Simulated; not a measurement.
# BGaH₄O: a spread of methods and bases

How do the results and run time of BGaH₄O respond when the settings are drawn wide?

The runs use an electronic-structure code, Gaussian basis; the settings change from run to run.

## (1) The relaxed structure

The structure was relaxed beforehand with PBE0-D4 in a triple-zeta def2 set.

SMILES `[BH2][GaH][OH]`, 7 atoms, charge 0, spin multiplicity 1.

Atoms are counted from 1 here; the program's logs count them from 0.

Bond lengths: B1–Ga2 2.082 Å, B1–H4 1.197 Å, B1–H5 1.197 Å, Ga2–O3 1.799 Å, Ga2–H6 1.566 Å, O3–H7 0.959 Å. Angles: Ga2–B1–H4 121.9°, Ga2–B1–H5 121.9°, H4–B1–H5 116.1°, B1–Ga2–O3 119.8°, B1–Ga2–H6 129.7°, O3–Ga2–H6 110.5°, Ga2–O3–H7 114.6°.

## (2) BHLYP/6-31G

Options: D4 dispersion.

File in.yaml:

```yaml
crystal:
  periodic: [false, false, false]
  atoms:
    - {symbol: B, position_ang: [-1.372810, 0.018298, 0.020404]}
    - {symbol: Ga, position_ang: [0.638609, 0.008523, 0.559121]}
    - {symbol: O, position_ang: [1.905214, -0.084042, -0.714503]}
    - {symbol: H, position_ang: [-2.005094, -0.993007, -0.084312]}
    - {symbol: H, position_ang: [-1.965789, 1.035751, -0.195563]}
    - {symbol: H, position_ang: [1.293709, 0.071991, 1.980129]}
    - {symbol: H, position_ang: [1.567460, -0.125515, -1.610878]}
basis:
  gaussian: {orbitals: 6-31G}
hamiltonian: {xc: {name: BHLYP}, dispersion: d4}
```

Started as:

```sh
> dft run in.yaml --threads 2 --pin off --events-out ev --progress --plain --max-ram 4352MiB
```

The program printed:

```text
Functional definition: BHLYP
  name "BHLYP"
  cite "Becke, J. Chem. Phys. 98, 1372 (1993) doi:10.1063/1.464304"
  cite "Becke, Phys. Rev. A 38, 3098 (1988) doi:10.1103/PhysRevA.38.3098"
  cite "Lee, Yang & Parr, Phys. Rev. B 37, 785 (1988) doi:10.1103/PhysRevB.37.785"
  parameter a = 0.5
  exchange = (1 - a)*b88_x + a*exact_x
  correlation = lyp_c
584 factors; integrals over basis functions are off by at most 5.4e-4 eV
mean field evaluation 1: about -55149.2891 eV, gradient 4.8e1 eV
mean field evaluation 2: about -55140.8042 eV, gradient 8.1e1 eV
mean field evaluation 4: about -55153.6563 eV, gradient 1.9e0 eV
mean field evaluation 8: about -55153.7510 eV, gradient 8.5e-2 eV
mean field evaluation 16: about -55153.7510 eV, gradient 2.5e-5 eV
mean field -55153.75103212 eV, -2026.8629658754 hartree, gradient 2.5e-5 eV, S^2 0.000000; 0 other end points of the search recorded, 0 dependent functions left out
reference -55153.75120472 eV, -2026.8629722183 hartree; 24, 24 occupied and 31, 31 virtual orbitals, 584 factors
Total energy: -55153.88702869 eV, -2026.8679636569 hartree
```

It took 0.85 s on 2 threads of Arm Neoverse V2, shared host.

## (3) B97/aug-cc-pVDZ

This run has the search for lower states set to light.

Changes to in.yaml since step 2:

```diff
@@ -11,3 +11,5 @@
 basis:
-  gaussian: {orbitals: 6-31G}
-hamiltonian: {xc: {name: BHLYP}, dispersion: d4}
+  gaussian: {orbitals: aug-cc-pVDZ}
+hamiltonian: {xc: {name: B97}}
+scf: {lower_state_search: light}
+output: {forces: true}
```

Same command.

The program printed, cut to the lines that bear on the results:

```text
Functional definition: B97
  name "B97"
  cite "Becke, J. Chem. Phys. 107, 8554 (1997) doi:10.1063/1.475007"
[...]
      + integral(e_c_pw_opposite_spin*poly(b97_u_opposite, cos0, cos1, cos2))
1191 factors; integrals over basis functions are off by at most 8.3e-4 eV
[...]
mean field -55161.98196428 eV, -2027.1654470530 hartree, gradient 3.1e-5 eV, S^2 0.000000; 0 other end points of the search recorded, 0 dependent functions left out
[...]
reference -55161.98200023 eV, -2027.1654483743 hartree; 24, 24 occupied and 94, 94 virtual orbitals, 1191 factors
Total energy: -55161.98200023 eV, -2027.1654483743 hartree
Atom 0 at    -1.372810     0.018298     0.020404 Å, force     0.012776    -0.000861    -0.006342 eV/Å
Atom 1 at     0.638609     0.008523     0.559121 Å, force    -0.318735     0.030824     0.456004 eV/Å
Atom 2 at     1.905214    -0.084042    -0.714503 Å, force     0.495742    -0.023016    -0.248445 eV/Å
Atom 3 at    -2.005094    -0.993007    -0.084312 Å, force    -0.101429    -0.167581    -0.013385 eV/Å
Atom 4 at    -1.965789     1.035751    -0.195563 Å, force    -0.094696     0.169013    -0.031490 eV/Å
Atom 5 at     1.293709     0.071991     1.980129 Å, force     0.046230     0.003012     0.071416 eV/Å
Atom 6 at     1.567460    -0.125515    -1.610878 Å, force    -0.039888    -0.011392    -0.227758 eV/Å
Dipole moment:    -0.414989     0.002733    -0.098212 e Å
```

Wall time 5.5 s (2 threads of Arm Neoverse V2, shared host).

Largest force 0.557 eV/Å, dipole 2.05 D.

## (4) PBE-QIDH/def2-TZVP

Changes to in.yaml since step 3:

```diff
@@ -11,5 +11,4 @@
 basis:
-  gaussian: {orbitals: aug-cc-pVDZ}
-hamiltonian: {xc: {name: B97}}
-scf: {lower_state_search: light}
+  gaussian: {orbitals: def2-TZVP}
+hamiltonian: {xc: {name: PBE-QIDH}}
 output: {forces: true}
```

The command is unchanged.

The program printed, cut to the lines that bear on the results:

```text
Functional definition: PBE-QIDH
  name "PBE-QIDH"
  cite "Brémond, Sancho-García, Pérez-Jiménez & Adamo, J. Chem. Phys. 141, 031101 (2014) doi:10.1063/1.4890314"
  cite "Perdew, Burke & Ernzerhof, Phys. Rev. Lett. 77, 3865 (1996) doi:10.1103/PhysRevLett.77.3865"
[...]
924 factors; integrals over basis functions are off by at most 1.3e-3 eV
[...]
mean field -55141.37091355 eV, -2026.4080049094 hartree, gradient 5.7e-6 eV, S^2 0.000000; 0 other end points of the search recorded, 0 dependent functions left out
11 core orbitals not correlated: weight in the atoms' cores, before any rotation towards them, 1.000 or more for the frozen orbitals, at most 0.000 for the correlated occupied ones
reference -55141.37092665 eV, -2026.4080053909 hartree; 13, 13 occupied and 110, 110 virtual orbitals, 924 factors
second order -17.31035945 eV of doubles, -0.00000000 eV of singles
[...]
Total energy: -55147.14104647 eV, -2026.6200533830 hartree
Atom 0 at    -1.372810     0.018298     0.020404 Å, force    -0.107674     0.001223    -0.009933 eV/Å
Atom 1 at     0.638609     0.008523     0.559121 Å, force     0.249786    -0.007668    -0.058286 eV/Å
Atom 2 at     1.905214    -0.084042    -0.714503 Å, force    -0.252421     0.003635    -0.019734 eV/Å
Atom 3 at    -2.005094    -0.993007    -0.084312 Å, force     0.056036     0.098253     0.004234 eV/Å
Atom 4 at    -1.965789     1.035751    -0.195563 Å, force     0.052450    -0.099182     0.015405 eV/Å
Atom 5 at     1.293709     0.071991     1.980129 Å, force    -0.072903    -0.004574    -0.113168 eV/Å
Atom 6 at     1.567460    -0.125515    -1.610878 Å, force     0.074726     0.008312     0.181482 eV/Å
Dipole moment:    -0.435928     0.001962    -0.120121 e Å
```

Run time: 6 s. Hardware: 2 threads of Arm Neoverse V2, shared host.

Largest force 0.257 eV/Å, dipole 2.17 D.

## (5) rPW86-PBE/def2-SVPD

Set apart from the defaults: charge -1, multiplicity 2.

Changes to in.yaml since step 4:

```diff
@@ -11,4 +11,5 @@
 basis:
-  gaussian: {orbitals: def2-TZVP}
-hamiltonian: {xc: {name: PBE-QIDH}}
-output: {forces: true}
+  gaussian: {orbitals: def2-SVPD}
+total_charge: -1
+magnetization: {spin_polarized: true, initial_magnetization: 1}
+hamiltonian: {xc: {name: rPW86-PBE}}
```

Same command.

The program printed:

```text
Functional definition: rPW86-PBE
  name "rPW86-PBE"
  cite "Murray, Lee & Langreth, J. Chem. Theory Comput. 5, 2754 (2009) doi:10.1021/ct900365q"
  cite "Perdew, Burke & Ernzerhof, Phys. Rev. Lett. 77, 3865 (1996) doi:10.1103/PhysRevLett.77.3865"
  parent pbe
  exchange = rpw86_x
  correlation = pbe_c
1015 factors; their error is unknown
mean field evaluation 1: about -55179.6547 eV, gradient 3.7e1 eV
mean field evaluation 2: about -55160.5399 eV, gradient 6.5e1 eV
mean field evaluation 4: about -55185.4102 eV, gradient 8.2e0 eV
mean field evaluation 8: about -55185.7511 eV, gradient 7.7e-2 eV
mean field evaluation 16: about -55185.7218 eV, gradient 2.3e-5 eV
mean field -55185.72184069 eV, -2028.0378714198 hartree, gradient 2.3e-5 eV, S^2 0.753351; 2 other end points of the search recorded, 0 dependent functions left out
reference -55185.72196791 eV, -2028.0378760948 hartree; 25, 24 occupied and 88, 89 virtual orbitals, 1015 factors
Total energy: -55185.72196791 eV, -2028.0378760948 hartree
```

Run time: 8 s. Hardware: 2 threads of Arm Neoverse V2, shared host.

⟨S²⟩ 0.753.

## (6) B97/def2-mTZVP

Set apart from the defaults: the search for lower states set to full.

Changes to in.yaml since step 5:

```diff
@@ -11,5 +11,4 @@
 basis:
-  gaussian: {orbitals: def2-SVPD}
-total_charge: -1
-magnetization: {spin_polarized: true, initial_magnetization: 1}
-hamiltonian: {xc: {name: rPW86-PBE}}
+  gaussian: {orbitals: def2-mTZVP}
+hamiltonian: {xc: {name: B97}}
+scf: {lower_state_search: full}
```

The command is unchanged.

The program printed, cut to the lines that bear on the results:

```text
Functional definition: B97
  name "B97"
  cite "Becke, J. Chem. Phys. 107, 8554 (1997) doi:10.1063/1.475007"
[...]
      + integral(e_c_pw_opposite_spin*poly(b97_u_opposite, cos0, cos1, cos2))
911 factors; their error is unknown
[...]
mean field -55163.36211398 eV, -2027.2161666190 hartree, gradient 1.1e-5 eV, S^2 0.000000; 2 other end points of the search recorded, 0 dependent functions left out
reference -55163.36214157 eV, -2027.2161676328 hartree; 24, 24 occupied and 67, 67 virtual orbitals, 911 factors
Total energy: -55163.36214157 eV, -2027.2161676328 hartree
```

It took 3.4 s on 2 threads of Arm Neoverse V2, shared host.

## (7) PBE0-DH/aug-pcseg-2

This run has the search for lower states set to light.

Changes to in.yaml since step 6:

```diff
@@ -11,4 +11,4 @@
 basis:
-  gaussian: {orbitals: def2-mTZVP}
-hamiltonian: {xc: {name: B97}}
-scf: {lower_state_search: full}
+  gaussian: {orbitals: aug-pcseg-2}
+hamiltonian: {xc: {name: PBE0-DH}}
+scf: {lower_state_search: light}
```

Launched as before.

The program printed, cut to the lines that bear on the results:

```text
Functional definition: PBE0-DH
  name "PBE0-DH"
  cite "Brémond & Adamo, J. Chem. Phys. 135, 024106 (2011) doi:10.1063/1.3604569"
  cite "Perdew, Burke & Ernzerhof, Phys. Rev. Lett. 77, 3865 (1996) doi:10.1103/PhysRevLett.77.3865"
[...]
1487 factors; integrals over basis functions are off by at most 8.6e-4 eV
[...]
mean field -55152.22865617 eV, -2026.8070195908 hartree, gradient 7.8e-6 eV, S^2 0.000000; 0 other end points of the search recorded, 0 dependent functions left out
11 core orbitals not correlated: weight in the atoms' cores, before any rotation towards them, 1.000 or more for the frozen orbitals, at most 0.000 for the correlated occupied ones
reference -55152.22868597 eV, -2026.8070206861 hartree; 13, 13 occupied and 219, 219 virtual orbitals, 1487 factors
second order -17.24222247 eV of doubles, -0.00000000 eV of singles
Total energy: -55154.38396378 eV, -2026.8862256847 hartree
```

Run time: 8.5 s. Hardware: 2 threads of Arm Neoverse V2, shared host; peak memory 0.69 GiB.

## (8) HSE06/pcseg-2

Set apart from the defaults: D3(BJ) dispersion, high accuracy.

Changes to in.yaml since step 7:

```diff
@@ -11,4 +11,4 @@
 basis:
-  gaussian: {orbitals: aug-pcseg-2}
-hamiltonian: {xc: {name: PBE0-DH}}
-scf: {lower_state_search: light}
+  gaussian: {orbitals: pcseg-2}
+hamiltonian: {xc: {name: HSE06}, dispersion: d3bj}
+accuracy: high
```

The command is unchanged.

The program printed, cut to the lines that bear on the results:

```text
Functional definition: HSE06
  name "HSE06"
  cite "Heyd, Scuseria & Ernzerhof, J. Chem. Phys. 118, 8207 (2003) doi:10.1063/1.1564060"
  cite "Krukau, Vydrov, Izmaylov & Scuseria, J. Chem. Phys. 125, 224106 (2006) doi:10.1063/1.2404663"
  cite "Heyd & Scuseria, J. Chem. Phys. 120, 7274 (2004) doi:10.1063/1.1668634"
  cite "Ernzerhof & Perdew, J. Chem. Phys. 109, 3313 (1998) doi:10.1063/1.476928"
  cite "Perdew, Burke & Ernzerhof, Phys. Rev. Lett. 77, 3865 (1996) doi:10.1103/PhysRevLett.77.3865"
  parent pbe
[...]
  # The whole range is PBE's own exchange, as in plane waves. The composition of these papers is wPBEh.
[...]
2722 factors; integrals over basis functions are off by at most 5.0e-9 eV
105 factors; integrals over basis functions are off by at most 2.0e-9 eV
[...]
mean field -55157.67098098 eV, -2027.0070213388 hartree, gradient 3.1e-8 eV, S^2 0.000000; 0 other end points of the search recorded, 0 dependent functions left out
reference -55157.67098568 eV, -2027.0070215116 hartree; 24, 24 occupied and 135, 135 virtual orbitals, 2722 factors
Total energy: -55157.73522434 eV, -2027.0093822387 hartree
```

Run time: 8 s. Hardware: 2 threads of Arm Neoverse V2, shared host; peak memory 0.67 GiB.

## (9) B97M-V/6-31G*

Set apart from the defaults: high accuracy.

Changes to in.yaml since step 8:

```diff
@@ -11,4 +11,5 @@
 basis:
-  gaussian: {orbitals: pcseg-2}
-hamiltonian: {xc: {name: HSE06}, dispersion: d3bj}
+  gaussian: {orbitals: "6-31G*"}
+hamiltonian: {xc: {name: B97M-V}}
 accuracy: high
+output: {forces: true}
```

Same command.

The program printed, cut to the lines that bear on the results:

```text
Functional definition: B97M-V
  name "B97M-V"
  cite "Mardirossian & Head-Gordon, J. Chem. Phys. 142, 074111 (2015) doi:10.1063/1.4907719"
  cite "Becke, J. Chem. Phys. 107, 8554 (1997) doi:10.1063/1.475007"
  cite "Vydrov & Van Voorhis, J. Chem. Phys. 133, 244103 (2010) doi:10.1063/1.3521275"
  # Of w^i u^j: cxij and so on, Table III.
[...]
  gx(w, u) = cx00 + cx01*u + cx02*u^2 + (cx10 + cx11*u)*w
  gss(w, u) = css00 + css02*u^2 + css10*w + (css32*w^3 + css42*w^4)*u^2
  gos(w, u) = cos00 + cos01*u + cos03*u^3 + cos10*w + cos32*w^3*u^2
[...]
      + integral(e_c_pw_mod_opposite_spin*gos(b97_w_opposite, b97_u_opposite)) + vv10(b, c)
1487 factors; integrals over basis functions are off by at most 4.6e-9 eV
[...]
mean field -55147.59538472 eV, -2026.6367500058 hartree, gradient 6.0e-8 eV, S^2 0.000000; 0 other end points of the search recorded, 0 dependent functions left out
[...]
reference -55147.59539195 eV, -2026.6367502715 hartree; 24, 24 occupied and 49, 49 virtual orbitals, 1487 factors
Total energy: -55147.59539195 eV, -2026.6367502715 hartree
Atom 0 at    -1.372810     0.018298     0.020404 Å, force     0.163695     0.000971     0.080825 eV/Å
Atom 1 at     0.638609     0.008523     0.559121 Å, force    -0.284761    -0.002498    -0.153455 eV/Å
Atom 2 at     1.905214    -0.084042    -0.714503 Å, force     0.341550     0.004495     0.210030 eV/Å
Atom 3 at    -2.005094    -0.993007    -0.084312 Å, force    -0.062142    -0.038909    -0.018227 eV/Å
Atom 4 at    -1.965789     1.035751    -0.195563 Å, force    -0.060425     0.039129    -0.022180 eV/Å
Atom 5 at     1.293709     0.071991     1.980129 Å, force     0.088232     0.003774     0.100803 eV/Å
Atom 6 at     1.567460    -0.125515    -1.610878 Å, force    -0.186149    -0.006963    -0.197797 eV/Å
Dipole moment:    -0.418122    -0.001297    -0.174552 e Å
```

Wall time 27 s (2 threads of Arm Neoverse V2, shared host); peak memory 0.41 GiB.

Largest force 0.401 eV/Å, dipole 2.18 D.

## (10) revPBE/def2-SVP

Options: atoms shaken by 0.08 Å, the search for lower states set to full.

File in.yaml:

```yaml
crystal:
  periodic: [false, false, false]
  atoms:
    - {symbol: B, position_ang: [-1.410865, 0.085503, 0.064979]}
    - {symbol: Ga, position_ang: [0.608841, -0.012969, 0.524420]}
    - {symbol: O, position_ang: [1.872976, -0.156696, -0.735927]}
    - {symbol: H, position_ang: [-2.037325, -0.980498, -0.141255]}
    - {symbol: H, position_ang: [-2.001147, 0.915018, -0.278389]}
    - {symbol: H, position_ang: [1.215138, 0.104566, 1.903766]}
    - {symbol: H, position_ang: [1.660712, -0.176539, -1.611846]}
basis:
  gaussian: {orbitals: def2-SVP}
hamiltonian: {xc: {name: revPBE}}
scf: {lower_state_search: full}
output: {forces: true}
```

The command is unchanged.

The program printed, cut to the lines that bear on the results:

```text
Functional definition: revPBE
  name "revPBE"
  cite "Zhang & Yang, Phys. Rev. Lett. 80, 890 (1998) doi:10.1103/PhysRevLett.80.890"
  cite "Perdew, Burke & Ernzerhof, Phys. Rev. Lett. 77, 3865 (1996) doi:10.1103/PhysRevLett.77.3865"
[...]
884 factors; their error is unknown
[...]
mean field -55151.58295245 eV, -2026.7832904169 hartree, gradient 2.0e-5 eV, S^2 0.000000; 0 other end points of the search recorded, 0 dependent functions left out
[...]
reference -55151.58299908 eV, -2026.7832921306 hartree; 24, 24 occupied and 56, 56 virtual orbitals, 884 factors
Total energy: -55151.58299908 eV, -2026.7832921306 hartree
Atom 0 at    -1.410865     0.085503     0.064979 Å, force     1.885636    -4.393919     0.325096 eV/Å
Atom 1 at     0.608841    -0.012969     0.524420 Å, force    -0.930715     0.276733    -0.281752 eV/Å
Atom 2 at     1.872976    -0.156696    -0.735927 Å, force     1.685804     0.021391     4.012420 eV/Å
Atom 3 at    -2.037325    -0.980498    -0.141255 Å, force     0.342719     0.353306     0.425074 eV/Å
Atom 4 at    -2.001147     0.915018    -0.278389 Å, force    -2.383478     3.889396    -1.096802 eV/Å
Atom 5 at     1.215138     0.104566     1.903766 Å, force     0.620915    -0.026680     0.976288 eV/Å
Atom 6 at     1.660712    -0.176539    -1.611846 Å, force    -1.220881    -0.120229    -4.360326 eV/Å
Dipole moment:    -0.301939     0.022031    -0.176123 e Å
```

Run time: 1.4 s. Hardware: 2 threads of Arm Neoverse V2, shared host.

Largest force 4.792 eV/Å, dipole 1.68 D.

## (11) The runs in one table

| level | charge | multiplicity | geometry | functions | energy (eV) | time |
| --- | --- | --- | --- | --- | --- | --- |
| BHLYP/6-31G | 0 | 1 | relaxed | 55 | -55153.887 | 0.85 s |
| B97/aug-cc-pVDZ | 0 | 1 | relaxed | 118 | -55161.982 | 5.5 s |
| PBE-QIDH/def2-TZVP | 0 | 1 | relaxed | 134 | -55147.141 | 6 s |
| rPW86-PBE/def2-SVPD | -1 | 2 | relaxed | 113 | -55185.722 | 8 s |
| B97/def2-mTZVP | 0 | 1 | relaxed | 91 | -55163.362 | 3.4 s |
| PBE0-DH/aug-pcseg-2 | 0 | 1 | relaxed | 243 | -55154.384 | 8.5 s |
| HSE06/pcseg-2 | 0 | 1 | relaxed | 159 | -55157.735 | 8 s |
| B97M-V/6-31G* | 0 | 1 | relaxed | 73 | -55147.595 | 27 s |
| revPBE/def2-SVP | 0 | 1 | shaken | 80 | -55151.583 | 1.4 s |

## (12) Summary of results

| quantity | value |
| --- | --- |
| runs | 9 |
| quickest | BHLYP/6-31G, 0.85 s |
| slowest | B97M-V/6-31G*, 27 s |
| spread of total energies, same state and geometry | 16.2 eV |
| dipole, same state and geometry | 2.05 to 2.18 D |

**Reading.** B97M-V/6-31G* took 31 times as long as BHLYP/6-31G. The jobs differ in tasks and options as well as level. The totals spread over 16 eV; they can't be compared across methods or bases. At the PBE0-D4/def2-TZVP geometry and in the same state, runs without warnings or point charges leave forces up to 0.56 eV/Å (B97/aug-cc-pVDZ), against 4.8 eV/Å where the atoms were moved. At that geometry and state the dipole changes by 6 % between the lowest and highest value.
